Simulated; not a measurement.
# AuH8NOSi2: a spread of methods and bases

Aim: run AuH8NOSi2 under a spread of inputs, and see what each costs and gives.

Program: an electronic-structure code, Gaussian basis. Level of theory: the settings change from run to run. These are calculated values, not measurements.

### 1 The geometry

The geometry comes from an earlier relaxation with PBE0-D4 in a triple-zeta def2 set; it is a stationary point, not always the lowest conformer. Au takes a core potential in def2 sets; no spin-orbit term is included.

13 atoms, charge 0, spin multiplicity 1.

Atoms are counted from 1 here; the program's logs count them from 0.

Bond lengths: O1–Au2 2.140 Å, O1–H6 0.963 Å, O1–H7 0.963 Å, Au2–N3 1.970 Å, N3–Si4 1.712 Å, N3–Si5 1.711 Å, Si4–H8 1.492 Å, Si4–H9 1.493 Å, Si4–H10 1.493 Å, Si5–H11 1.491 Å, Si5–H12 1.493 Å, Si5–H13 1.494 Å. Angles: Au2–O1–H6 111.7°, Au2–O1–H7 111.7°, H6–O1–H7 107.2°, O1–Au2–N3 179.7°, Au2–N3–Si4 115.9°, Au2–N3–Si5 115.5°, Si4–N3–Si5 128.6°, N3–Si4–H8 108.7°, N3–Si4–H9 112.8°, N3–Si4–H10 112.9°, H8–Si4–H9 108.1°, H8–Si4–H10 108.1°, H9–Si4–H10 106.1°, N3–Si5–H11 109.0°, N3–Si5–H12 112.8°, N3–Si5–H13 112.9°, H11–Si5–H12 108.0°, H11–Si5–H13 108.0° and more.

As a file:

| atom | x (Å) | y (Å) | z (Å) |
| --- | --- | --- | --- |
| O1 | -1.2870 | 2.9885 | -1.3599 |
| Au2 | -0.4953 | 1.1937 | -0.5045 |
| N3 | 0.2366 | -0.4527 | 0.2909 |
| Si4 | 1.0741 | -0.2589 | 1.7714 |
| Si5 | -0.0422 | -1.8874 | -0.5983 |
| H6 | -2.2404 | 2.9327 | -1.4851 |
| H7 | -0.8970 | 3.1759 | -2.2204 |
| H8 | 1.5506 | -1.5955 | 2.2309 |
| H9 | 0.2193 | 0.3241 | 2.8474 |
| H10 | 2.2603 | 0.6399 | 1.6539 |
| H11 | 0.5630 | -3.0370 | 0.1342 |
| H12 | -1.4946 | -2.1756 | -0.7928 |
| H13 | 0.5525 | -1.8477 | -1.9678 |

### 2 wPBEh/ANO-RCC-VTZP

Set apart from the defaults: charge -1, multiplicity 2.

File in.yaml:

```yaml
crystal:
  periodic: [false, false, false]
  atoms:
    - {symbol: O, position_ang: [-1.287048, 2.988521, -1.359941]}
    - {symbol: Au, position_ang: [-0.495315, 1.193711, -0.504470]}
    - {symbol: N, position_ang: [0.236641, -0.452678, 0.290946]}
    - {symbol: Si, position_ang: [1.074119, -0.258908, 1.771424]}
    - {symbol: Si, position_ang: [-0.042162, -1.887445, -0.598316]}
    - {symbol: H, position_ang: [-2.240402, 2.932695, -1.485114]}
    - {symbol: H, position_ang: [-0.896956, 3.175950, -2.220358]}
    - {symbol: H, position_ang: [1.550595, -1.595504, 2.230932]}
    - {symbol: H, position_ang: [0.219336, 0.324059, 2.847408]}
    - {symbol: H, position_ang: [2.260290, 0.639939, 1.653878]}
    - {symbol: H, position_ang: [0.562999, -3.036988, 0.134193]}
    - {symbol: H, position_ang: [-1.494621, -2.175636, -0.792786]}
    - {symbol: H, position_ang: [0.552534, -1.847716, -1.967797]}
basis:
  gaussian: {orbitals: ANO-RCC-VTZP}
total_charge: -1
magnetization: {spin_polarized: true, initial_magnetization: 1}
hamiltonian: {xc: {name: wPBEh}}
```

Launch:

```
> dft run in.yaml --threads 2 --pin off --events-out ev --progress --plain --max-ram 22528MiB --backend cuda --devices 0, --max-vram 18GiB
```

Output:

```text
Functional definition: wPBEh
  name "wPBEh"
  cite "Heyd, Scuseria & Ernzerhof, J. Chem. Phys. 118, 8207 (2003) doi:10.1063/1.1564060"
  cite "Krukau, Vydrov, Izmaylov & Scuseria, J. Chem. Phys. 125, 224106 (2006) doi:10.1063/1.2404663"
  cite "Heyd & Scuseria, J. Chem. Phys. 120, 7274 (2004) doi:10.1063/1.1668634"
  cite "Ernzerhof & Perdew, J. Chem. Phys. 109, 3313 (1998) doi:10.1063/1.476928"
  cite "Perdew, Burke & Ernzerhof, Phys. Rev. Lett. 77, 3865 (1996) doi:10.1103/PhysRevLett.77.3865"
  parent pbe
  parameter a = 0.25
  parameter omega = 0.11/bohr
  exchange = wpbe_x - a*pbe_x_sr(omega) + a*exact_x_sr(omega)
  correlation = pbe_c
2803 factors; their error is unknown
172 factors; integrals over basis functions are off by at most 1.0e-6 eV
mean field evaluation 1: about -536928.0027 eV, gradient 4.8e1 eV
mean field evaluation 2: about -536844.3358 eV, gradient 1.2e2 eV
mean field evaluation 4: about -536937.7647 eV, gradient 1.3e1 eV
mean field evaluation 8: about -536938.2648 eV, gradient 3.9e-1 eV
mean field evaluation 16: about -536939.3882 eV, gradient 3.8e-3 eV
mean field evaluation 32: about -536938.3572 eV, gradient 1.6e-1 eV
mean field -536939.38819106 eV, -19732.1585654323 hartree, gradient 3.6e-5 eV, S^2 0.750868; 2 other end points of the search recorded, 0 dependent functions left out
reference -536939.38829619 eV, -19732.1585692959 hartree; 66, 65 occupied and 258, 259 virtual orbitals, 2803 factors
Total energy: -536939.38829619 eV, -19732.1585692959 hartree
Relativity: scalar
```

Wall time 24 s (1 × H100 (card shared with other runs) with 2 threads of AMD EPYC 7R13, shared host); peak host memory 1.2 GiB.

⟨S²⟩ 0.751.

### 3 RPBE/ANO-RCC-VTZP

Options: atoms shaken by 0.03 Å, D3(BJ) with three-body dispersion.

File in.yaml:

```yaml
crystal:
  periodic: [false, false, false]
  atoms:
    - {symbol: O, position_ang: [-1.305507, 2.996574, -1.380133]}
    - {symbol: Au, position_ang: [-0.462668, 1.180709, -0.495011]}
    - {symbol: N, position_ang: [0.235825, -0.510203, 0.264750]}
    - {symbol: Si, position_ang: [1.125392, -0.239027, 1.719365]}
    - {symbol: Si, position_ang: [-0.094661, -1.882092, -0.590620]}
    - {symbol: H, position_ang: [-2.249783, 2.896932, -1.467616]}
    - {symbol: H, position_ang: [-0.839068, 3.211968, -2.213802]}
    - {symbol: H, position_ang: [1.546338, -1.563663, 2.176946]}
    - {symbol: H, position_ang: [0.203300, 0.324220, 2.859314]}
    - {symbol: H, position_ang: [2.258713, 0.667716, 1.611217]}
    - {symbol: H, position_ang: [0.579134, -3.009369, 0.173451]}
    - {symbol: H, position_ang: [-1.489129, -2.193198, -0.815741]}
    - {symbol: H, position_ang: [0.511400, -1.878102, -1.966440]}
basis:
  gaussian: {orbitals: ANO-RCC-VTZP}
hamiltonian: {xc: {name: RPBE}, dispersion: d3bjatm}
output: {forces: true}
```

The command is unchanged.

Output (excerpt; [...] marks lines left out):

```text
Functional definition: RPBE
  name "RPBE"
  cite "Hammer, Hansen & Nørskov, Phys. Rev. B 59, 7413 (1999) doi:10.1103/PhysRevB.59.7413"
  cite "Perdew, Burke & Ernzerhof, Phys. Rev. Lett. 77, 3865 (1996) doi:10.1103/PhysRevLett.77.3865"
[...]
2512 factors; their error is unknown
[...]
mean field -536979.36325286 eV, -19733.6276218573 hartree, gradient 3.5e-5 eV, S^2 0.000000; 0 other end points of the search recorded, 0 dependent functions left out
[...]
reference -536979.36333521 eV, -19733.6276248838 hartree; 65, 65 occupied and 259, 259 virtual orbitals, 2512 factors
Total energy: -536981.48903799 eV, -19733.7057430201 hartree
Relativity: scalar
Atom 0 at    -1.305507     2.996574    -1.380133 Å, force     1.537989     0.136788     0.545013 eV/Å
Atom 1 at    -0.462668     1.180709    -0.495011 Å, force    -0.065044    -0.282750    -0.076582 eV/Å
[...]
Atom 3 at     1.125392    -0.239027     1.719365 Å, force    -1.725060     0.099691     0.669820 eV/Å
Atom 4 at    -0.094661    -1.882092    -0.590620 Å, force     1.023391    -1.749011    -0.919294 eV/Å
Atom 5 at    -2.249783     2.896932    -1.467616 Å, force    -0.700704    -0.038409    -0.604171 eV/Å
Atom 6 at    -0.839068     3.211968    -2.213802 Å, force    -0.711357    -0.195958     0.201841 eV/Å
Atom 7 at     1.546338    -1.563663     2.176946 Å, force     0.368636    -0.536727     0.199405 eV/Å
Atom 8 at     0.203300     0.324220     2.859314 Å, force     0.584984    -0.212342    -0.702551 eV/Å
Atom 9 at     2.258713     0.667716     1.611217 Å, force     0.585748     0.460095    -0.179862 eV/Å
Atom 10 at     0.579134    -3.009369     0.173451 Å, force    -0.238192     0.084409    -0.141976 eV/Å
Atom 11 at    -1.489129    -2.193198    -0.815741 Å, force    -1.026534    -0.149766     0.002510 eV/Å
Atom 12 at     0.511400    -1.878102    -1.966440 Å, force     0.002475     0.017054    -0.059673 eV/Å
Dipole moment:    -0.561168     1.096810    -0.740121 e Å
```

It took 13 s on 1 × H100 (card shared with other runs) with 2 threads of AMD EPYC 7R13, shared host; peak host memory 1.2 GiB.

Largest force 2.621 eV/Å, dipole 6.90 D.

### 4 r2SCAN/def2-SVPD

File in.yaml:

```yaml
crystal:
  periodic: [false, false, false]
  atoms:
    - {symbol: O, position_ang: [-1.287048, 2.988521, -1.359941]}
    - {symbol: Au, position_ang: [-0.495315, 1.193711, -0.504470]}
    - {symbol: N, position_ang: [0.236641, -0.452678, 0.290946]}
    - {symbol: Si, position_ang: [1.074119, -0.258908, 1.771424]}
    - {symbol: Si, position_ang: [-0.042162, -1.887445, -0.598316]}
    - {symbol: H, position_ang: [-2.240402, 2.932695, -1.485114]}
    - {symbol: H, position_ang: [-0.896956, 3.175950, -2.220358]}
    - {symbol: H, position_ang: [1.550595, -1.595504, 2.230932]}
    - {symbol: H, position_ang: [0.219336, 0.324059, 2.847408]}
    - {symbol: H, position_ang: [2.260290, 0.639939, 1.653878]}
    - {symbol: H, position_ang: [0.562999, -3.036988, 0.134193]}
    - {symbol: H, position_ang: [-1.494621, -2.175636, -0.792786]}
    - {symbol: H, position_ang: [0.552534, -1.847716, -1.967797]}
basis:
  gaussian: {orbitals: def2-SVPD}
hamiltonian: {xc: {name: r2SCAN}}
output: {forces: true}
```

Launch:

```
> dft run in.yaml --threads 2 --pin off --events-out ev --progress --plain --max-ram 22528MiB --backend cpu
```

Output (excerpt; [...] marks lines left out):

```text
Functional definition: r2SCAN
  name "r2SCAN"
  cite "Furness, Kaplan, Ning, Perdew & Sun, J. Phys. Chem. Lett. 11, 8208 (2020) doi:10.1021/acs.jpclett.0c02405"
  cite "Furness, Kaplan, Ning, Perdew & Sun, J. Phys. Chem. Lett. 11, 9248 (2020) doi:10.1021/acs.jpclett.0c03077"
  parent r2scan
[...]
1655 factors; their error is unknown
[...]
mean field -23108.12086627 eV, -849.2077785887 hartree, gradient 2.4e-5 eV, S^2 0.000000; 0 other end points of the search recorded, 0 dependent functions left out
[...]
reference -23108.12088540 eV, -849.2077792917 hartree; 35, 35 occupied and 155, 155 virtual orbitals, 1655 factors
Total energy: -23108.12088540 eV, -849.2077792917 hartree
Atom 0 at    -1.287048     2.988521    -1.359941 Å, force     0.077603     0.141705     0.193743 eV/Å
Atom 1 at    -0.495315     1.193711    -0.504470 Å, force     0.003797    -0.011484    -0.003917 eV/Å
[...]
Atom 3 at     1.074119    -0.258908     1.771424 Å, force     0.273740     0.116027     0.499484 eV/Å
Atom 4 at    -0.042162    -1.887445    -0.598316 Å, force    -0.124686    -0.459882    -0.343634 eV/Å
Atom 5 at    -2.240402     2.932695    -1.485114 Å, force    -0.222555    -0.013936    -0.051836 eV/Å
Atom 6 at    -0.896956     3.175950    -2.220358 Å, force     0.073497     0.037481    -0.214651 eV/Å
Atom 7 at     1.550595    -1.595504     2.230932 Å, force     0.032521    -0.103318     0.028024 eV/Å
Atom 8 at     0.219336     0.324059     2.847408 Å, force    -0.071008     0.046964     0.091487 eV/Å
Atom 9 at     2.260290     0.639939     1.653878 Å, force     0.100134     0.073796    -0.009254 eV/Å
Atom 10 at     0.562999    -3.036988     0.134193 Å, force     0.048711    -0.080807     0.061709 eV/Å
Atom 11 at    -1.494621    -2.175636    -0.792786 Å, force    -0.118722    -0.026438    -0.013755 eV/Å
Atom 12 at     0.552534    -1.847716    -1.967797 Å, force     0.051439     0.001316    -0.112006 eV/Å
Dipole moment:    -0.631275     1.068425    -0.799793 e Å
```

It took 9.1 s on 2 threads of AMD EPYC 7R13, shared host.

Largest force 0.587 eV/Å, dipole 7.09 D.

### 5 PBEsol/x2c-TZVPPall

Options: charge +1, multiplicity 2, atoms shaken by 0.03 Å, a grid of angular degree 11.

File in.yaml:

```yaml
crystal:
  periodic: [false, false, false]
  atoms:
    - {symbol: O, position_ang: [-1.342140, 3.016337, -1.372715]}
    - {symbol: Au, position_ang: [-0.487518, 1.139814, -0.429431]}
    - {symbol: N, position_ang: [0.259536, -0.416243, 0.300182]}
    - {symbol: Si, position_ang: [1.094092, -0.281718, 1.787255]}
    - {symbol: Si, position_ang: [-0.063143, -1.844064, -0.585277]}
    - {symbol: H, position_ang: [-2.190841, 2.916242, -1.527231]}
    - {symbol: H, position_ang: [-0.852337, 3.189374, -2.207055]}
    - {symbol: H, position_ang: [1.456236, -1.623468, 2.222526]}
    - {symbol: H, position_ang: [0.229542, 0.299982, 2.830006]}
    - {symbol: H, position_ang: [2.220414, 0.591258, 1.608837]}
    - {symbol: H, position_ang: [0.595355, -3.010954, 0.126622]}
    - {symbol: H, position_ang: [-1.485941, -2.164834, -0.790176]}
    - {symbol: H, position_ang: [0.543795, -1.863667, -1.978738]}
basis:
  gaussian: {orbitals: x2c-TZVPPall, final_grid: {core_spheres: 5, valence_spheres: 4, degree: 11}}
total_charge: 1
magnetization: {spin_polarized: true, initial_magnetization: 1}
hamiltonian: {xc: {name: PBEsol}}
```

Launch:

```
> dft run in.yaml --threads 2 --pin off --events-out ev --progress --plain --max-ram 22528MiB --backend cuda --devices 0, --max-vram 18GiB
```

Output:

```text
Functional definition: PBEsol
  name "PBEsol"
  cite "Perdew et al., Phys. Rev. Lett. 100, 136406 (2008) doi:10.1103/PhysRevLett.100.136406"
  cite "Perdew, Burke & Ernzerhof, Phys. Rev. Lett. 77, 3865 (1996) doi:10.1103/PhysRevLett.77.3865"
  parent pbesol
  exchange = pbesol_x
  correlation = pbesol_c
2205 factors; their error is unknown
mean field evaluation 1: about -536717.5132 eV, gradient 8.2e1 eV
mean field evaluation 2: about -536574.7503 eV, gradient 1.7e2 eV
mean field evaluation 4: about -536738.6201 eV, gradient 3.6e1 eV
mean field evaluation 8: about -536743.1878 eV, gradient 7.4e-1 eV
mean field evaluation 16: about -536743.1505 eV, gradient 7.8e-3 eV
mean field evaluation 32: about -536742.9743 eV, gradient 2.2e0 eV
mean field -536743.15051889 eV, -19724.9469639947 hartree, gradient 4.3e-5 eV, S^2 0.752860; 4 other end points of the search recorded, 0 dependent functions left out
reference -536743.15057448 eV, -19724.9469660375 hartree; 65, 64 occupied and 290, 291 virtual orbitals, 2205 factors
Total energy: -536743.15057448 eV, -19724.9469660375 hartree
Relativity: scalar
```

Run time: 12 s. Hardware: 1 × H100 (card shared with other runs) with 2 threads of AMD EPYC 7R13, shared host; peak host memory 0.93 GiB.

⟨S²⟩ 0.753.

### 6 PBE0-DH/def2-TZVPP

This run has atoms shaken by 0.15 Å.

File in.yaml:

```yaml
crystal:
  periodic: [false, false, false]
  atoms:
    - {symbol: O, position_ang: [-1.503829, 2.926287, -1.418616]}
    - {symbol: Au, position_ang: [-0.563223, 1.152800, -0.386003]}
    - {symbol: N, position_ang: [0.143094, -0.187852, 0.256474]}
    - {symbol: Si, position_ang: [0.911301, -0.181658, 1.799191]}
    - {symbol: Si, position_ang: [0.049109, -2.017297, -0.606659]}
    - {symbol: H, position_ang: [-2.313125, 2.833600, -1.429579]}
    - {symbol: H, position_ang: [-0.937319, 3.069315, -2.315117]}
    - {symbol: H, position_ang: [1.553439, -1.405569, 2.148503]}
    - {symbol: H, position_ang: [0.304066, 0.281699, 3.043126]}
    - {symbol: H, position_ang: [2.072107, 0.511027, 1.755958]}
    - {symbol: H, position_ang: [0.368017, -2.886967, -0.047697]}
    - {symbol: H, position_ang: [-1.573391, -1.927544, -0.755225]}
    - {symbol: H, position_ang: [0.575031, -1.835919, -2.082286]}
basis:
  gaussian: {orbitals: def2-TZVPP}
hamiltonian: {xc: {name: PBE0-DH}}
output: {forces: true}
```

Same command.

Output (excerpt; [...] marks lines left out):

```text
Functional definition: PBE0-DH
  name "PBE0-DH"
  cite "Brémond & Adamo, J. Chem. Phys. 135, 024106 (2011) doi:10.1063/1.3604569"
  cite "Perdew, Burke & Ernzerhof, Phys. Rev. Lett. 77, 3865 (1996) doi:10.1103/PhysRevLett.77.3865"
[...]
1882 factors; integrals over basis functions are off by at most 1.6e-3 eV
[...]
mean field -23093.18697273 eV, -848.6589681233 hartree, gradient 2.6e-6 eV, S^2 0.000000; 0 other end points of the search recorded, 0 dependent functions left out
12 core orbitals not correlated, not the lowest: weight in the atoms' cores, before any rotation towards them, 1.000 or more for the frozen orbitals, at most 0.000 for the correlated occupied ones
reference -23093.18700150 eV, -848.6589691808 hartree; 23, 23 occupied and 279, 279 virtual orbitals, 1882 factors
second order -45.65372489 eV of doubles, -0.00000000 eV of singles
[...]
Atom 3 at     0.911301    -0.181658     1.799191 Å, force    -1.334322    -0.485051    -0.515877 eV/Å
Atom 4 at     0.049109    -2.017297    -0.606659 Å, force    -8.411697    19.439863   -10.465788 eV/Å
Atom 5 at    -2.313125     2.833600    -1.429579 Å, force   -12.564594    -1.285435    -1.329610 eV/Å
Atom 6 at    -0.937319     3.069315    -2.315117 Å, force    -3.223934    -0.640824     3.461199 eV/Å
Atom 7 at     1.553439    -1.405569     2.148503 Å, force    -0.074398    -1.742973     0.083650 eV/Å
Atom 8 at     0.304066     0.281699     3.043126 Å, force    -0.817749     0.154298     0.193692 eV/Å
Atom 9 at     2.072107     0.511027     1.755958 Å, force     2.630234     2.240812    -0.187322 eV/Å
Atom 10 at     0.368017    -2.886967    -0.047697 Å, force     5.988384   -14.903928     9.924706 eV/Å
Atom 11 at    -1.573391    -1.927544    -0.755225 Å, force     1.923289    -0.797054    -0.000276 eV/Å
Atom 12 at     0.575031    -1.835919    -2.082286 Å, force    -0.175876    -0.458884     1.487301 eV/Å
Dipole moment:    -0.450207     0.414422    -0.838613 e Å
```

Run time: 9 s. Hardware: 1 × H100 (card shared with other runs) with 2 threads of AMD EPYC 7R13, shared host; peak host memory 1.7 GiB.

Largest force 23.626 eV/Å, dipole 4.99 D.

### 7 PBE/def2-mTZVP

Set apart from the defaults: multiplicity 3, restricted open-shell orbitals, density fitting with def2-universal-jkfit, D3(BJ) with three-body dispersion.

File in.yaml:

```yaml
crystal:
  periodic: [false, false, false]
  atoms:
    - {symbol: O, position_ang: [-1.287048, 2.988521, -1.359941]}
    - {symbol: Au, position_ang: [-0.495315, 1.193711, -0.504470]}
    - {symbol: N, position_ang: [0.236641, -0.452678, 0.290946]}
    - {symbol: Si, position_ang: [1.074119, -0.258908, 1.771424]}
    - {symbol: Si, position_ang: [-0.042162, -1.887445, -0.598316]}
    - {symbol: H, position_ang: [-2.240402, 2.932695, -1.485114]}
    - {symbol: H, position_ang: [-0.896956, 3.175950, -2.220358]}
    - {symbol: H, position_ang: [1.550595, -1.595504, 2.230932]}
    - {symbol: H, position_ang: [0.219336, 0.324059, 2.847408]}
    - {symbol: H, position_ang: [2.260290, 0.639939, 1.653878]}
    - {symbol: H, position_ang: [0.562999, -3.036988, 0.134193]}
    - {symbol: H, position_ang: [-1.494621, -2.175636, -0.792786]}
    - {symbol: H, position_ang: [0.552534, -1.847716, -1.967797]}
basis:
  gaussian: {orbitals: def2-mTZVP, fitting: {mean_field: def2-universal-jkfit}}
magnetization: {spin_polarized: false, initial_magnetization: 2}
hamiltonian: {xc: {name: PBE}, dispersion: d3bjatm}
output: {forces: true}
```

Launch:

```
> dft run in.yaml --threads 2 --pin off --events-out ev --progress --plain --max-ram 22528MiB --backend cpu
```

Output (excerpt; [...] marks lines left out):

```text
Functional definition: PBE
  name "PBE"
  cite "Perdew, Burke & Ernzerhof, Phys. Rev. Lett. 77, 3865 (1996) doi:10.1103/PhysRevLett.77.3865"
  parent pbe
[...]
801 factors; integrals over basis functions are off by at most 8.8e-1 eV
[...]
mean field -23103.72076861 eV, -849.0460779821 hartree, gradient 3.2e-5 eV, S^2 2.000000; 8 other end points of the search recorded, 0 dependent functions left out
[...]
reference -23103.72083411 eV, -849.0460803891 hartree; 36, 34 occupied and 111, 113 virtual orbitals, 801 factors
Total energy: -23104.05777374 eV, -849.0584626922 hartree
Atom 0 at    -1.287048     2.988521    -1.359941 Å, force     0.278543     1.522580     1.011852 eV/Å
Atom 1 at    -0.495315     1.193711    -0.504470 Å, force    -0.112838     0.074896    -0.158845 eV/Å
Atom 2 at     0.236641    -0.452678     0.290946 Å, force     0.133045    -0.151315     0.164245 eV/Å
Atom 3 at     1.074119    -0.258908     1.771424 Å, force     0.939801    -0.275586     1.539789 eV/Å
Atom 4 at    -0.042162    -1.887445    -0.598316 Å, force    -0.099616    -1.736309    -0.639575 eV/Å
Atom 5 at    -2.240402     2.932695    -1.485114 Å, force    -1.485569    -0.052795    -0.373611 eV/Å
Atom 6 at    -0.896956     3.175950    -2.220358 Å, force     0.455974     0.304528    -1.434782 eV/Å
Atom 7 at     1.550595    -1.595504     2.230932 Å, force     0.095140    -0.082763     0.140500 eV/Å
Atom 8 at     0.219336     0.324059     2.847408 Å, force    -0.229003     0.067726    -0.067352 eV/Å
Atom 9 at     2.260290     0.639939     1.653878 Å, force     0.032688     0.108696    -0.223887 eV/Å
Atom 10 at     0.562999    -3.036988     0.134193 Å, force     0.031121    -0.163130     0.007796 eV/Å
Atom 11 at    -1.494621    -2.175636    -0.792786 Å, force    -0.147151     0.169583     0.089092 eV/Å
Atom 12 at     0.552534    -1.847716    -1.967797 Å, force     0.107867     0.213890    -0.055222 eV/Å
Dipole moment:    -0.047778    -0.048914    -0.107660 e Å
```

It took 22 s on 2 threads of AMD EPYC 7R13, shared host.

Largest force 1.853 eV/Å, dipole 0.61 D.

[end of part 1 of 2]
